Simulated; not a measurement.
# AlInSb2 (R3m): band structure with PBEsol

Aim: the band structure of AlInSb2 with PBEsol.

Program: an electronic-structure code. These are calculated values, not measurements. Logs are shortened: lines on timing, memory, paths and dates and some standing lists are left out, and cuts for length are marked.

## 1. The structure

It takes space group R3m (No. 160, trigonal). Conventional cell: a = 4.552 Å, b = 4.552 Å, c = 22.209 Å, α = 90.00°, β = 90.00°, γ = 120.00°. Sb (site symmetry 3m) has 3 Al at 2.75 Å and 1 In at 2.87 Å as nearest neighbours. Sb (site symmetry 3m) has 1 Al at 2.68 Å and 3 In at 2.82 Å as nearest neighbours. In (site symmetry 3m) has 4 Sb at 2.82 to 2.87 Å as nearest neighbours. Around Al (site symmetry 3m) lie 4 Sb at 2.68 to 2.75 Å.

The cell comes from a database or a generator and needn't be the stable form of this composition.

## 2. Band structure, PBEsol

The input, input.yaml:

```yaml
crystal:
  lattice:
    - [2.2762381611, 1.3141867151, 7.4029220685]
    - [-2.2762381611, 1.3141867151, 7.4029220685]
    - [0.0, -2.6283734301, 7.4029220685]
  atoms:
    - { symbol: Sb, position: [0.629403, 0.629403, 0.629403] }
    - { symbol: Sb, position: [0.120565, 0.120565, 0.120565] }
    - { symbol: In, position: [0.500326, 0.500326, 0.500326] }
    - { symbol: Al, position: [0.999706, 0.999706, 0.999706] }
hamiltonian:
  xc: pbesol
  pseudopotentials: { kind: paw }
kpoints:
  mp_grid: { grid: [7, 7, 7] }
  band_path:
    path:
      - [[0.0, 0.0, 0.0], [0.5, 0.0, 0.0], [0.5, 0.1876762061, -0.1876762061]]
      - [[0.8123237939, 0.5, 0.1876762061], [0.5, 0.5, 0.5], [0.0, 0.0, 0.0], [0.343838103, 0.0, -0.343838103]]
      - [[0.656161897, 0.343838103, 0.0], [0.5, 0.5, 0.0], [0.656161897, 0.656161897, 0.1876762061], [0.5, 0.5, 0.5]]
      - [[0.5, 0.0, 0.0], [0.8123237939, 0.343838103, 0.343838103]]
    npoints: 14
scf:
  occupations: { method: fermi_dirac, width: 0.05 }
  n_extra_bands: 10
output:
  forces: true
  stress: true
  eigenvalues: true
  fatbands: true
```

Potentials or basis: built-in PAW.

Launch:

```
> dft run input.yaml --threads 2 --pin off --max-ram 5632MiB --backend cpu --events-out ev --progress --plain --runs-dir out
```

The log of the run:

```text
Warning: RAYON_NUM_THREADS=2 ignored (pool sized by the plan → 2); use --threads N
basis.fft_grid_basis auto: the FFT boxes are laid along the combinations [[1, 0, -1], [0, 1, -1], [0, 0, 1]] of the cell's own vectors, 4.552, 4.552 and 7.856 Å long. The dense box has 32×32×54 points. Along the cell's own vectors, as sized, it would have 54×54×54, 2.85 times as many. Of the 6 symmetry operations that the crystal satisfies within crystal.symmetry.tolerance (time reversal apart; of a slab, those that keep its plane) the dense box along the cell's own vectors carries 6, and the one as laid loses 4 of those. basis.fft_grid_basis: typed keeps the cell's own vectors: state it where this run's energies or levels are differenced outside the engine with another run's, or held beside a run that keeps those vectors.
scf.n_extra_bands = 10 over 23 filled bands (N_el = 46.0): the run solves 33 bands
Engine: dft, x86_64-unknown-linux-gnu
Pseudopotentials: kind: paw
Pseudopotential: Sb, paw, valence charge 15, recommended cutoff 420 eV (normal), Sb.paw
Pseudopotential: In, paw, valence charge 13, recommended cutoff 420 eV (normal), In.paw
Pseudopotential: Al, paw, valence charge 3, recommended cutoff 420 eV (normal), Al.paw
Functional definition: PBEsol
  exchange = pbesol_x
  correlation = pbesol_c
Crystal: 4 atoms, lattice volume = 132.871 Å³
Basis set: ecut = 420 eV, 2587 PW (Γ), FFT grids on a1−a3, a2−a3, a3, exchange–correlation on 64×64×108 points (8 copies of the dense FFT grid, shifted against one another)
Bands: 33, of which v1, the nominal top of the filled ones, is band 23 counted from 1 (22 counted from 0)
Symmetry: 6 space group operations
Space group: R3m (ITA 160), of the structure as read, at distance tolerance 5.1e-5 Å
k-points: 44 of 343 (time reversal used)
Non-local potential: Sb, projectors of the file, l = 0: 2, l = 1: 2, l = 2: 2, l = 3: 2
Non-local potential: In, projectors of the file, l = 0: 2, l = 1: 2, l = 2: 2, l = 3: 2
Non-local potential: Al, projectors of the file, l = 0: 2, l = 1: 2, l = 2: 1
PAW form: soft (Blöchl's): semilocal exchange-correlation on the pseudo side does not see the compensation charge
PAW frozen core: Sb, regenerated for the run's functional, and the local potential with it (the file was generated under x = pbe(κ = 0.804, μ = 0.2195149727645171), c = pbe(β = 0.06672455060314922))
PAW frozen core: In, regenerated for the run's functional, and the local potential with it (the file was generated under x = pbe(κ = 0.804, μ = 0.2195149727645171), c = pbe(β = 0.06672455060314922))
PAW frozen core: Al, regenerated for the run's functional, and the local potential with it (the file was generated under x = pbe(κ = 0.804, μ = 0.2195149727645171), c = pbe(β = 0.06672455060314922))
PAW one-centre angular grid: Sb, 590 points (default); XC on 64 Gauss nodes
PAW one-centre angular grid: In, 590 points (default); XC on 64 Gauss nodes
PAW one-centre angular grid: Al, 110 points (default); XC on 64 Gauss nodes
Initial density: superposition of atomic densities (neutral atoms: chi_scale 0, normalization atom), corrected by the library's trained network
Initial wavefunctions: pseudopotential atomic-orbital guess
Functional: x = pbesol(κ = 0.804, μ = 0.12345679012345678), c = pbesol(β = 0.046)
SCF iter   1: F=—  HF=-18866.434277 eV  |F-HF|=—  |Δ(HF+E_count)|=         —  Δρ=3.32e-3  dr2=3.57e-2  ethr=1.77e-3  ⟨swp⟩=8.0  Hψ=7560  notcnv=0  defer=32
preconditioner: auto → Resta (q_TF=auto, 2.286 Å⁻¹)  ε∞=2.7  [insulator: Δε(μ)=0.163 eV  Ē_g=12.755 eV  σ=0.050 eV  W_gap=0.62  n_scr=28 (ndim 8)  ℏωp=16.4 eV  f_vac=0.069  D(μ)=0.06/eV (n_scr^D=0)  ε∞_Penn≈2.7]
SCF iter   2: F=—  HF=-18866.422748 eV  |F-HF|=—  |Δ(HF+E_count)|=   1.15e-2  Δρ=1.75e-3  dr2=6.84e-3  ethr=7.76e-5  ⟨swp⟩=2.2  Hψ=2156  notcnv=0  defer=133
SCF iter   3: F=—  HF=-18866.421730 eV  |F-HF|=—  |Δ(HF+E_count)|=   1.02e-3  Δρ=5.80e-4  dr2=9.25e-4  ethr=1.49e-5  ⟨swp⟩=2.0  Hψ=1890  notcnv=0  defer=133
SCF iter   4: F=—  HF=-18866.421716 eV  |F-HF|=—  |Δ(HF+E_count)|=   1.37e-5  Δρ=2.23e-4  dr2=1.21e-4  ethr=2.01e-6  ⟨swp⟩=2.5  Hψ=2093  notcnv=0  defer=133
SCF iter   5: F=—  HF=-18866.421810 eV  |F-HF|=—  |Δ(HF+E_count)|=   9.40e-5  Δρ=6.93e-5  dr2=8.98e-6  ethr=2.64e-7  ⟨swp⟩=2.7  Hψ=1990  notcnv=0  defer=133
SCF iter   6: F=—  HF=-18866.421821 eV  |F-HF|=—  |Δ(HF+E_count)|=   1.06e-5  Δρ=2.22e-5  dr2=9.59e-7  ethr=1.95e-8  ⟨swp⟩=2.0  Hψ=2111  notcnv=0  defer=133
SCF iter   7: F=-18866.421822 eV  HF=-18866.421822 eV  |F-HF|=6.47e-8  |Δ(HF+E_count)|=   1.15e-6  Δρ=5.54e-6  dr2=5.18e-8  ethr=2.17e-10  ⟨swp⟩=10.4  Hψ=8406  notcnv=0
SCF 1 converged in 7 iterations: F = -18866.421822 eV  dr2 = 5.18e-8
NSCF: frozen V_eff on 130 k-points
SCF converged after 7 iterations
Free energy (F): -18866.421822 eV
Harris-Foulkes:  -18866.421822 eV  (|F-HF|=6.47e-8)
Internal energy: -18866.421210 eV  (E = F + TS)
E sigma→0 (E₀):  -18866.421516 eV
Entropy (-TS):   -0.000612 eV (-0.153 meV/atom)
Fermi energy:    6.285104 eV
--- Per-component energies (eV) ---
  E_band       = -496.687576
  E_kinetic    = 678.827653
  E_local      = -5432.288780  (includes V_loc(G=0)·N_el)
  E_nonlocal   = 1108.510120
  E_hartree    = 2383.663612
  E_xc         = -525.488269
  E_vxc        = -319.375383  (∫ρ·V_xc dr)
  E_paw        = -13540.710950  (= ΣΔE_a)
  E_vpaw       = -1299.678731  (= ΣTr[D̂ρ^β])
  E_aug_tail   = 0.000019  (compensation charges beyond the density's cutoff)
  E_ewald      = -3539.853371
  E_core_change = 0.918756  (= ΣΔE_core)
  E_smearing   = -0.000612  (= −TS)
  E_closure    = -0.000000  (closes the sum)
  Σ components = -18866.421822   (vs F -18866.421822, Δ=0.00e0)
--- Forces (eV/Å), atoms counted from 1 ---
  atom   1  Sb     0.00000000    -0.00000000    -0.05706512
  atom   2  Sb     0.00000000     0.00000000     0.07850469
  atom   3  In     0.00000000     0.00000000     0.00310855
  atom   4  Al     0.00000000    -0.00000000    -0.02453779
  max |Σ_I F_I| component: 1.03e-5 eV/Å
--- Stress (GPa, compression-positive) ---
       -1.993321       0.000000       0.000000
        0.000000      -1.993321       0.000000
        0.000000       0.000000      -1.732010
  P = ⅓ Tr σ = -1.9062 GPa (-19.062 kbar)
--- Band table (eV; the first three rows and the last of 44) ---
  k-point 0: bands = ["-22.2538", "-22.2423", "-22.2423", "-22.2295", "-22.2295", "-22.1276", "-22.1276", "-22.1205", "-22.1076", "-22.1076", "-8.2017", "-8.1799", "-8.1799", "-8.1102", "-8.1102", "-4.3385", "-3.0659", "0.7725", "5.0868", "5.0868", "6.0003", "6.1740", "6.1740", "6.3156", "6.8900", "9.0192", "9.0192", "9.1580", "9.8666", "9.8666", "11.9159", "12.2596", "13.9518"]
  k-point 1: bands = ["-22.2536", "-22.2424", "-22.2422", "-22.2295", "-22.2292", "-22.1277", "-22.1273", "-22.1203", "-22.1077", "-22.1075", "-8.2069", "-8.1789", "-8.1755", "-8.1123", "-8.1098", "-4.1798", "-2.9635", "0.8461", "3.9911", "4.4570", "4.8892", "5.7561", "5.7842", "7.5826", "7.8319", "8.8748", "9.5428", "9.5736", "9.9186", "10.4018", "12.5084", "12.7590", "12.9366"]
  k-point 2: bands = ["-22.2530", "-22.2427", "-22.2419", "-22.2296", "-22.2284", "-22.1278", "-22.1266", "-22.1198", "-22.1079", "-22.1072", "-8.2226", "-8.1729", "-8.1664", "-8.1167", "-8.1081", "-3.7359", "-2.7367", "0.8923", "2.6649", "3.1347", "4.5406", "4.9383", "5.1545", "7.8131", "8.2603", "8.9973", "10.5795", "10.5942", "10.9109", "11.5423", "11.6616", "12.4771", "12.8987"]
  k-point 43: bands = ["-22.2536", "-22.2424", "-22.2422", "-22.2295", "-22.2292", "-22.1277", "-22.1273", "-22.1203", "-22.1077", "-22.1075", "-8.2073", "-8.1785", "-8.1755", "-8.1123", "-8.1098", "-3.7437", "-3.6343", "2.2594", "2.8211", "4.3152", "4.9267", "5.0416", "5.6997", "7.8060", "8.2695", "8.9253", "9.7380", "9.8256", "10.4307", "10.7096", "11.0947", "12.5125", "12.5878"]
```

Wall time 16 s (2 threads of Intel Xeon 6975P-C (Granite Rapids), shared host); peak memory 0.62 GiB.

Results:

- Free energy: -18866.4218 eV
- Pressure: -1.9 GPa
- Largest force: 0.079 eV/Å
- Band gap on the k mesh: 0.14 eV, direct
- Band gap along the path: 0.14 eV, direct

Forces in eV/Å, atoms in the order of the input:
```
Sb   0.000  0.000 -0.057
Sb   0.000  0.000  0.079
In   0.000  0.000  0.003
Al   0.000  0.000 -0.025
```

Levels at the corners of the path, in eV from the valence-band top:
```
point  band 19  band 20  band 21  band 22  band 23  band 24  band 25  band 26  band 27  band 28
    Γ    -1.09    -1.09    -0.17     0.00     0.00     0.14     0.72     2.85     2.85     2.98
    L    -5.04    -2.63    -2.59    -1.87    -1.47     1.43     2.01     3.68     3.87     4.75
   B1    -5.19    -3.10    -2.87    -1.81    -1.64     1.73     2.15     4.22     4.39     4.79
    B    -5.19    -3.10    -2.87    -1.81    -1.64     1.73     2.15     4.22     4.39     4.79
    Z    -3.22    -0.91    -0.91    -0.35    -0.35     0.77     1.26     3.31     3.31     3.88
    Γ    -1.09    -1.09    -0.17     0.00     0.00     0.14     0.72     2.85     2.85     2.98
    X    -5.18    -3.19    -2.83    -1.90    -1.62     1.64     2.76     3.41     4.47     5.00
    Q    -5.18    -3.19    -2.83    -1.90    -1.62     1.64     2.76     3.41     4.47     5.00
    F    -5.32    -2.21    -2.15    -0.97    -0.92     0.58     1.21     1.32     3.62     3.75
   P1    -5.25    -2.22    -2.15    -1.58    -1.03     1.06     1.38     1.65     3.59     3.89
    Z    -3.22    -0.91    -0.91    -0.35    -0.35     0.77     1.26     3.31     3.31     3.88
    L    -5.04    -2.63    -2.59    -1.87    -1.47     1.43     2.01     3.68     3.87     4.75
    P    -5.25    -2.22    -2.15    -1.58    -1.03     1.06     1.38     1.65     3.59     3.89
```

Caveat: spin-orbit coupling is left out, which moves the levels of the heavy elements; the PAW data sets come from PBE, with cores solved anew for the run's functional, which leaves a small shift of forces and pressure.
